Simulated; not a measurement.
# C (Diamond): a point defect seen from the nuclei (Al on a C site), part 3 of 4

How do the nuclei near a point defect see it? The defect is Al on a C site in C (Diamond) (cell charge -1), first unrelaxed. The cell is a supercell built from a COD entry. Planned: a single point, then a relaxation, then r2SCAN, then a check of grid.

DFT, PBE, plane-wave PAW, default files, scalar-relativistic, as far as a step names no other. The steps go on from the part before.

## 4. R2SCAN at the relaxed positions

Contents of input.yaml:

```yaml
crystal:
  lattice:
    - [0.0, 5.35011, 5.35011]
    - [5.35011, 0.0, 5.35011]
    - [5.35011, 5.35011, 0.0]
  atoms:
    - { symbol: Al, position: [0.0, 0.0, 0.0] }
    - { symbol: C, position: [0.0018855269, 0.0018855269, 0.3349331493] }
    - { symbol: C, position: [0.0018855269, 0.0018855269, 0.6612957969] }
    - { symbol: C, position: [0.0018855269, 0.3349331493, 0.0018855269] }
    - { symbol: C, position: [-0.0004568816, 0.3334856272, 0.3334856272] }
    - { symbol: C, position: [0.0018855269, 0.3349331493, 0.6612957969] }
    - { symbol: C, position: [0.0018855269, 0.6612957969, 0.0018855269] }
    - { symbol: C, position: [0.0018855269, 0.6612957969, 0.3349331493] }
    - { symbol: C, position: [0.0005222679, 0.6664925774, 0.6664925774] }
    - { symbol: C, position: [0.3349331493, 0.0018855269, 0.0018855269] }
    - { symbol: C, position: [0.3334856272, -0.0004568816, 0.3334856272] }
    - { symbol: C, position: [0.3349331493, 0.0018855269, 0.6612957969] }
    - { symbol: C, position: [0.3334856272, 0.3334856272, -0.0004568816] }
    - { symbol: C, position: [0.3334856272, 0.3334856272, 0.3334856272] }
    - { symbol: C, position: [0.3334027577, 0.3334027577, 0.6665972423] }
    - { symbol: C, position: [0.3349331493, 0.6612957969, 0.0018855269] }
    - { symbol: C, position: [0.3334027577, 0.6665972423, 0.3334027577] }
    - { symbol: C, position: [0.3334027577, 0.6665972423, 0.6665972423] }
    - { symbol: C, position: [0.6612957969, 0.0018855269, 0.0018855269] }
    - { symbol: C, position: [0.6612957969, 0.0018855269, 0.3349331493] }
    - { symbol: C, position: [0.6664925774, 0.0005222679, 0.6664925774] }
    - { symbol: C, position: [0.6612957969, 0.3349331493, 0.0018855269] }
    - { symbol: C, position: [0.6665972423, 0.3334027577, 0.3334027577] }
    - { symbol: C, position: [0.6665972423, 0.3334027577, 0.6665972423] }
    - { symbol: C, position: [0.6664925774, 0.6664925774, 0.0005222679] }
    - { symbol: C, position: [0.6665972423, 0.6665972423, 0.3334027577] }
    - { symbol: C, position: [0.6664925774, 0.6664925774, 0.6664925774] }
    - { symbol: C, position: [0.094702881, 0.094702881, 0.094702881] }
    - { symbol: C, position: [0.0819251594, 0.0819251594, 0.4180748406] }
    - { symbol: C, position: [0.094702881, 0.094702881, 0.7158913571] }
    - { symbol: C, position: [0.0819251594, 0.4180748406, 0.0819251594] }
    - { symbol: C, position: [0.0819251594, 0.4180748406, 0.4180748406] }
    - { symbol: C, position: [0.0837899656, 0.4162685407, 0.7499707468] }
    - { symbol: C, position: [0.094702881, 0.7158913571, 0.094702881] }
    - { symbol: C, position: [0.0837899656, 0.7499707468, 0.4162685407] }
    - { symbol: C, position: [0.0837899656, 0.7499707468, 0.7499707468] }
    - { symbol: C, position: [0.4180748406, 0.0819251594, 0.0819251594] }
    - { symbol: C, position: [0.4180748406, 0.0819251594, 0.4180748406] }
    - { symbol: C, position: [0.4162685407, 0.0837899656, 0.7499707468] }
    - { symbol: C, position: [0.4180748406, 0.4180748406, 0.0819251594] }
    - { symbol: C, position: [0.4166958467, 0.4166958467, 0.4166958467] }
    - { symbol: C, position: [0.4166958467, 0.4166958467, 0.7499124598] }
    - { symbol: C, position: [0.4162685407, 0.7499707468, 0.0837899656] }
    - { symbol: C, position: [0.4166958467, 0.7499124598, 0.4166958467] }
    - { symbol: C, position: [0.4162685407, 0.7499707468, 0.7499707468] }
    - { symbol: C, position: [0.7158913571, 0.094702881, 0.094702881] }
    - { symbol: C, position: [0.7499707468, 0.0837899656, 0.4162685407] }
    - { symbol: C, position: [0.7499707468, 0.0837899656, 0.7499707468] }
    - { symbol: C, position: [0.7499707468, 0.4162685407, 0.0837899656] }
    - { symbol: C, position: [0.7499124598, 0.4166958467, 0.4166958467] }
    - { symbol: C, position: [0.7499707468, 0.4162685407, 0.7499707468] }
    - { symbol: C, position: [0.7499707468, 0.7499707468, 0.0837899656] }
    - { symbol: C, position: [0.7499707468, 0.7499707468, 0.4162685407] }
    - { symbol: C, position: [0.75, 0.75, 0.75] }
total_charge: -1
kpoints:
  mp_grid: { grid: [3, 3, 3] }
scf:
  occupations: { method: fermi_dirac, width: 0.01 }
hamiltonian:
  xc: r2scan
  pseudopotentials: { kind: paw }
output:
  forces: true
  stress: true
  populations: true
  efg: { quadrupole_moments_barn: { Al: 0.1466 }, contact_densities: true }
```

Launch:

```
dft run input.yaml --threads 1 --pin off --max-ram 3072MiB --backend cpu --events-out ev --progress --plain --runs-dir out
```

What it wrote:

```text
Warning: RAYON_NUM_THREADS=1 ignored (pool sized by the plan → 1); use --threads N
Engine: dft, aarch64-unknown-linux-gnu
Pseudopotentials: kind: paw
Pseudopotential: Al, paw, valence charge 3, recommended cutoff 500 eV (meta_gga), Al.paw
Pseudopotential: C, paw, valence charge 4, recommended cutoff 500 eV (meta_gga), C.paw
Functional definition: r2SCAN
  parameter k0 = 0.174
  parameter k1 = 0.065
  parameter a1 = 4.9479
  exchange = r2scan_x(k0 = k0, k1 = k1, a1 = a1)
  correlation = r2scan_c
Crystal: 54 atoms, lattice volume = 306.280 Å³
Basis set: ecut = 500 eV, 7799 PW (Γ), exchange–correlation on 240×240×240 points (64 copies of the dense FFT grid, shifted against one another)
Bands: 162, of which v1, the nominal top of the filled ones, is band 108 counted from 1 (107 counted from 0)
Symmetry: 24 space group operations
Space group: F-43m (ITA 216), of the structure as read, at distance tolerance 6.7e-5 Å
k-points: 4 of 27 (time reversal used)
Non-local potential: Al, projectors of the file, l = 0: 2, l = 1: 2, l = 2: 1
Non-local potential: C, projectors of the file, l = 0: 2, l = 1: 2, l = 2: 1
PAW form: soft (Blöchl's): semilocal exchange-correlation on the pseudo side does not see the compensation charge
PAW frozen core: Al, regenerated for the run's functional (the file was generated under x = pbe(κ = 0.804, μ = 0.2195149727645171), c = pbe(β = 0.06672455060314922))
PAW frozen core: C, regenerated for the run's functional (the file was generated under x = pbe(κ = 0.804, μ = 0.2195149727645171), c = pbe(β = 0.06672455060314922))
PAW one-centre angular grid: Al, 302 points (default); XC on 160 Gauss nodes
PAW one-centre angular grid: C, 302 points (default); XC on 239 of its mesh's 2573 points in the sphere
Initial density: superposition of atomic densities (neutral atoms scaled as one to the charged cell's electrons: chi_scale 0, normalization atom), corrected by the library's trained network
Initial wavefunctions: pseudopotential atomic-orbital guess
Functional: x = r2scan, c = r2scan; τ floored in thin density (d = 2e-4 eV/Å³)
SCF iter   1: F=—  HF=-13849.188945 eV  |F-HF|=—  |Δ(HF+E_count)|=         —  Δρ=1.32e-2  dr2=6.39e-1  dr2_τ=1.12e1  ethr=1.77e-3  ⟨swp⟩=7.0  Hψ=2960  notcnv=0  defer=87
preconditioner: auto → Resta (q_TF=auto, 2.574 Å⁻¹)  ε∞=4.0  [insulator: Δε(μ)=3.532 eV  Ē_g=17.928 eV  σ=0.010 eV  W_gap=1.00  n_scr=88 (ndim 8)  ℏωp=31.2 eV  f_vac=0.000  D(μ)=0.00/eV (n_scr^D=0)  ε∞_Penn≈4.0]
SCF iter   2: F=—  HF=-13850.696546 eV  |F-HF|=—  |Δ(HF+E_count)|=    1.51e0  Δρ=7.72e-3  dr2=1.38e-1  dr2_τ=5.12e-3  ethr=2.96e-4  ⟨swp⟩=3.0  Hψ=1194  notcnv=0  defer=185
SCF iter   3: F=—  HF=-13850.661765 eV  |F-HF|=—  |Δ(HF+E_count)|=   3.48e-2  Δρ=1.35e-3  dr2=3.49e-3  dr2_τ=6.55e-4  ethr=6.38e-5  ⟨swp⟩=3.2  Hψ=823  notcnv=0  defer=185
SCF iter   4: F=—  HF=-13850.661807 eV  |F-HF|=—  |Δ(HF+E_count)|=   4.17e-5  Δρ=2.84e-4  dr2=1.76e-4  dr2_τ=3.17e-5  ethr=1.62e-6  ⟨swp⟩=2.0  Hψ=1156  notcnv=0  defer=186
SCF iter   5: F=—  HF=-13850.661859 eV  |F-HF|=—  |Δ(HF+E_count)|=   5.18e-5  Δρ=7.94e-5  dr2=1.54e-5  dr2_τ=3.50e-6  ethr=8.16e-8  ⟨swp⟩=2.0  Hψ=883  notcnv=0  defer=186
SCF iter   6: F=—  HF=-13850.662339 eV  |F-HF|=—  |Δ(HF+E_count)|=   4.81e-4  Δρ=1.81e-5  dr2=6.96e-7  dr2_τ=1.66e-7  ethr=7.11e-9  ⟨swp⟩=2.0  Hψ=894  notcnv=0  defer=186
SCF iter   7: F=-13850.662340 eV  HF=-13850.662340 eV  |F-HF|=1.14e-9  |Δ(HF+E_count)|=   1.61e-7  Δρ=4.77e-6  dr2=3.85e-8  dr2_τ=9.37e-9  ethr=4.63e-11  ⟨swp⟩=15.5  Hψ=4182  notcnv=0
SCF 1 converged in 7 iterations: F = -13850.662340 eV  dr2 = 3.85e-8
SCF converged after 7 iterations
Free energy (F): -13850.662340 eV
Harris-Foulkes:  -13850.662340 eV  (|F-HF|=1.14e-9)
Internal energy: -13850.662340 eV  (E = F + TS)
E sigma→0 (E₀):  -13850.662340 eV
Fermi energy:    16.017388 eV
--- Per-component energies (eV) ---
[... 17 lines left out ...]
--- Forces (eV/Å), atoms counted from 1 ---
  atom   1  Al     0.00000000    -0.00000000     0.00000000
  atom   2  C      0.01227076     0.01227076     0.09579031
  atom   3  C     -0.01227076    -0.01227076     0.09579031
  atom   4  C      0.01227076     0.09579031     0.01227076
  atom   5  C      0.00138707    -0.00138707    -0.00138707
  atom   6  C     -0.09579031    -0.01227076     0.01227076
[... 48 lines left out ...]
  max |Σ_I F_I| component: 5.77e-17 eV/Å
--- Stress (GPa, compression-positive) ---
       11.038115      -0.000000      -0.000000
        0.000000      11.038115       0.000000
       -0.000000       0.000000      11.038115
  P = ⅓ Tr σ = 11.0381 GPa (110.381 kbar)
--- PAW observables at the nuclei: V_zz in 10²¹ V/m², potentials from the cell's mean, atoms counted from 1 ---
  atom   1  Al V_zz =    +0.000000   η = 0.0000   by run symmetry: forbidden   C_q = +0.0000 MHz
            electrostatic potential = -1239.995610 V   contact ρ = 10069.381194 e/Å³
  atom   2  C  V_zz =    -0.857611   η = 0.5517   by run symmetry: allowed
            electrostatic potential = -419.312192 V   contact ρ = 864.062904 e/Å³
  atom   3  C  V_zz =    -0.857611   η = 0.5517   by run symmetry: allowed
            electrostatic potential = -419.312192 V   contact ρ = 864.062904 e/Å³
  atom   4  C  V_zz =    -0.857611   η = 0.5517   by run symmetry: allowed
            electrostatic potential = -419.312192 V   contact ρ = 864.062904 e/Å³
  atom   5  C  V_zz =    +0.079398   η = 0.0000   by run symmetry: allowed
            electrostatic potential = -419.081452 V   contact ρ = 864.240117 e/Å³
  atom   6  C  V_zz =    -0.857611   η = 0.5517   by run symmetry: allowed
            electrostatic potential = -419.312192 V   contact ρ = 864.062904 e/Å³
  atom   7  C  V_zz =    -0.857611   η = 0.5517   by run symmetry: allowed
            electrostatic potential = -419.312192 V   contact ρ = 864.062904 e/Å³
  atom   8  C  V_zz =    -0.857611   η = 0.5517   by run symmetry: allowed
            electrostatic potential = -419.312192 V   contact ρ = 864.062904 e/Å³
  atom   9  C  V_zz =    +0.106446   η = 0.0000   by run symmetry: allowed
            electrostatic potential = -418.956959 V   contact ρ = 864.166202 e/Å³
  atom  10  C  V_zz =    -0.857611   η = 0.5517   by run symmetry: allowed
            electrostatic potential = -419.312192 V   contact ρ = 864.062904 e/Å³
  atom  11  C  V_zz =    +0.079398   η = 0.0000   by run symmetry: allowed
            electrostatic potential = -419.081452 V   contact ρ = 864.240117 e/Å³
  atom  12  C  V_zz =    -0.857611   η = 0.5517   by run symmetry: allowed
            electrostatic potential = -419.312192 V   contact ρ = 864.062904 e/Å³
  atom  13  C  V_zz =    +0.079398   η = 0.0000   by run symmetry: allowed
            electrostatic potential = -419.081452 V   contact ρ = 864.240117 e/Å³
  atom  14  C  V_zz =    +0.079398   η = 0.0000   by run symmetry: allowed
            electrostatic potential = -419.081452 V   contact ρ = 864.240117 e/Å³
  atom  15  C  V_zz =    -0.069317   η = 0.7609   by run symmetry: allowed
            electrostatic potential = -418.957587 V   contact ρ = 864.166937 e/Å³
  atom  16  C  V_zz =    -0.857611   η = 0.5517   by run symmetry: allowed
            electrostatic potential = -419.312192 V   contact ρ = 864.062904 e/Å³
  atom  17  C  V_zz =    -0.069317   η = 0.7609   by run symmetry: allowed
            electrostatic potential = -418.957587 V   contact ρ = 864.166937 e/Å³
  atom  18  C  V_zz =    -0.069317   η = 0.7609   by run symmetry: allowed
            electrostatic potential = -418.957587 V   contact ρ = 864.166937 e/Å³
  atom  19  C  V_zz =    -0.857611   η = 0.5517   by run symmetry: allowed
            electrostatic potential = -419.312192 V   contact ρ = 864.062904 e/Å³
  atom  20  C  V_zz =    -0.857611   η = 0.5517   by run symmetry: allowed
            electrostatic potential = -419.312192 V   contact ρ = 864.062904 e/Å³
  atom  21  C  V_zz =    +0.106446   η = 0.0000   by run symmetry: allowed
            electrostatic potential = -418.956959 V   contact ρ = 864.166202 e/Å³
  atom  22  C  V_zz =    -0.857611   η = 0.5517   by run symmetry: allowed
            electrostatic potential = -419.312192 V   contact ρ = 864.062904 e/Å³
  atom  23  C  V_zz =    -0.069317   η = 0.7609   by run symmetry: allowed
            electrostatic potential = -418.957587 V   contact ρ = 864.166937 e/Å³
  atom  24  C  V_zz =    -0.069317   η = 0.7609   by run symmetry: allowed
            electrostatic potential = -418.957587 V   contact ρ = 864.166937 e/Å³
  atom  25  C  V_zz =    +0.106446   η = 0.0000   by run symmetry: allowed
            electrostatic potential = -418.956959 V   contact ρ = 864.166202 e/Å³
  atom  26  C  V_zz =    -0.069317   η = 0.7609   by run symmetry: allowed
            electrostatic potential = -418.957587 V   contact ρ = 864.166937 e/Å³
  atom  27  C  V_zz =    +0.106446   η = 0.0000   by run symmetry: allowed
            electrostatic potential = -418.956959 V   contact ρ = 864.166202 e/Å³
  atom  28  C  V_zz =    -6.276066   η = 0.0000   by run symmetry: allowed
            electrostatic potential = -421.842727 V   contact ρ = 863.526495 e/Å³
  atom  29  C  V_zz =    -0.763845   η = 0.9371   by run symmetry: allowed
            electrostatic potential = -419.491861 V   contact ρ = 864.289980 e/Å³
  atom  30  C  V_zz =    -6.276066   η = 0.0000   by run symmetry: allowed
            electrostatic potential = -421.842727 V   contact ρ = 863.526495 e/Å³
  atom  31  C  V_zz =    -0.763845   η = 0.9371   by run symmetry: allowed
            electrostatic potential = -419.491861 V   contact ρ = 864.289980 e/Å³
  atom  32  C  V_zz =    -0.763845   η = 0.9371   by run symmetry: allowed
            electrostatic potential = -419.491861 V   contact ρ = 864.289980 e/Å³
  atom  33  C  V_zz =    -0.108124   η = 0.9549   by run symmetry: allowed
            electrostatic potential = -419.020438 V   contact ρ = 864.211050 e/Å³
  atom  34  C  V_zz =    -6.276066   η = 0.0000   by run symmetry: allowed
            electrostatic potential = -421.842727 V   contact ρ = 863.526495 e/Å³
  atom  35  C  V_zz =    -0.108124   η = 0.9549   by run symmetry: allowed
            electrostatic potential = -419.020438 V   contact ρ = 864.211050 e/Å³
  atom  36  C  V_zz =    -0.108124   η = 0.9549   by run symmetry: allowed
            electrostatic potential = -419.020438 V   contact ρ = 864.211050 e/Å³
  atom  37  C  V_zz =    -0.763845   η = 0.9371   by run symmetry: allowed
            electrostatic potential = -419.491861 V   contact ρ = 864.289980 e/Å³
  atom  38  C  V_zz =    -0.763845   η = 0.9371   by run symmetry: allowed
            electrostatic potential = -419.491861 V   contact ρ = 864.289980 e/Å³
  atom  39  C  V_zz =    -0.108124   η = 0.9549   by run symmetry: allowed
            electrostatic potential = -419.020438 V   contact ρ = 864.211050 e/Å³
  atom  40  C  V_zz =    -0.763845   η = 0.9371   by run symmetry: allowed
            electrostatic potential = -419.491861 V   contact ρ = 864.289980 e/Å³
  atom  41  C  V_zz =    -0.097843   η = 0.0000   by run symmetry: allowed
            electrostatic potential = -418.977105 V   contact ρ = 864.170367 e/Å³
  atom  42  C  V_zz =    -0.097843   η = 0.0000   by run symmetry: allowed
            electrostatic potential = -418.977105 V   contact ρ = 864.170367 e/Å³
  atom  43  C  V_zz =    -0.108124   η = 0.9549   by run symmetry: allowed
            electrostatic potential = -419.020438 V   contact ρ = 864.211050 e/Å³
  atom  44  C  V_zz =    -0.097843   η = 0.0000   by run symmetry: allowed
            electrostatic potential = -418.977105 V   contact ρ = 864.170367 e/Å³
  atom  45  C  V_zz =    -0.108124   η = 0.9549   by run symmetry: allowed
            electrostatic potential = -419.020438 V   contact ρ = 864.211050 e/Å³
  atom  46  C  V_zz =    -6.276066   η = 0.0000   by run symmetry: allowed
            electrostatic potential = -421.842727 V   contact ρ = 863.526495 e/Å³
  atom  47  C  V_zz =    -0.108124   η = 0.9549   by run symmetry: allowed
            electrostatic potential = -419.020438 V   contact ρ = 864.211050 e/Å³
  atom  48  C  V_zz =    -0.108124   η = 0.9549   by run symmetry: allowed
            electrostatic potential = -419.020438 V   contact ρ = 864.211050 e/Å³
  atom  49  C  V_zz =    -0.108124   η = 0.9549   by run symmetry: allowed
            electrostatic potential = -419.020438 V   contact ρ = 864.211050 e/Å³
  atom  50  C  V_zz =    -0.097843   η = 0.0000   by run symmetry: allowed
            electrostatic potential = -418.977105 V   contact ρ = 864.170367 e/Å³
  atom  51  C  V_zz =    -0.108124   η = 0.9549   by run symmetry: allowed
            electrostatic potential = -419.020438 V   contact ρ = 864.211050 e/Å³
  atom  52  C  V_zz =    -0.108124   η = 0.9549   by run symmetry: allowed
            electrostatic potential = -419.020438 V   contact ρ = 864.211050 e/Å³
  atom  53  C  V_zz =    -0.108124   η = 0.9549   by run symmetry: allowed
            electrostatic potential = -419.020438 V   contact ρ = 864.211050 e/Å³
  atom  54  C  V_zz =    +0.000000   η = 0.0000   by run symmetry: forbidden
            electrostatic potential = -418.904721 V   contact ρ = 864.204416 e/Å³
--- Band table (eV) ---
[... 4 lines left out ...]
--- Löwdin populations: 54 sites ---
  site symbol       q [e]
[... 54 lines left out ...]
  spilling = 0.003913 (of n_electrons = 216.000000)
```

Wall time 60 s (1 thread of Arm Neoverse V2, shared host); peak memory 1.4 GiB.

The run ends with gap on the mesh 3.31 eV, largest force 0.351 eV/Å, pressure 11.0 GPa.

Beside the values of step 3 (V_zz in 10²¹ V/m²):

| site | atoms | V_zz, PBE relaxed | V_zz, r2SCAN | η, PBE relaxed | η, r2SCAN |
| --- | --- | --- | --- | --- | --- |
| Al | 1 | 0.00 | 0.00 | – | – |
| C28 | 28, 30, 34, … | -5.97 | -6.28 | 0.00 | 0.00 |
| C2 | 2, 3, 4, … | -0.84 | -0.86 | 0.54 | 0.55 |
| C33 | 33, 35, 36, … | -0.11 | -0.11 | 0.89 | 0.95 |
| C15 | 15, 17, 18, … | -0.067 | -0.069 | 0.80 | 0.76 |
| C29 | 29, 31, 32, … | -0.75 | -0.76 | 0.94 | 0.94 |
| C5 | 5, 11, 13, … | 0.073 | 0.079 | 0.00 | 0.00 |
| C9 | 9, 21, 25, … | 0.10 | 0.11 | 0.00 | 0.00 |
| C54 | 54 | 0.00 | 0.00 | – | – |
| C41 | 41, 42, 44, … | -0.094 | -0.098 | 0.00 | 0.00 |

The sizes of the gradients above 0.15 moved by 1.9 % in the median, 5 % at the site that moves most (small gradients counted from 0.15; C28, -5.97 to -6.28). The cutoff follows the datasets, from 420 to 500 eV.

(Continued in part 4 of 4.)
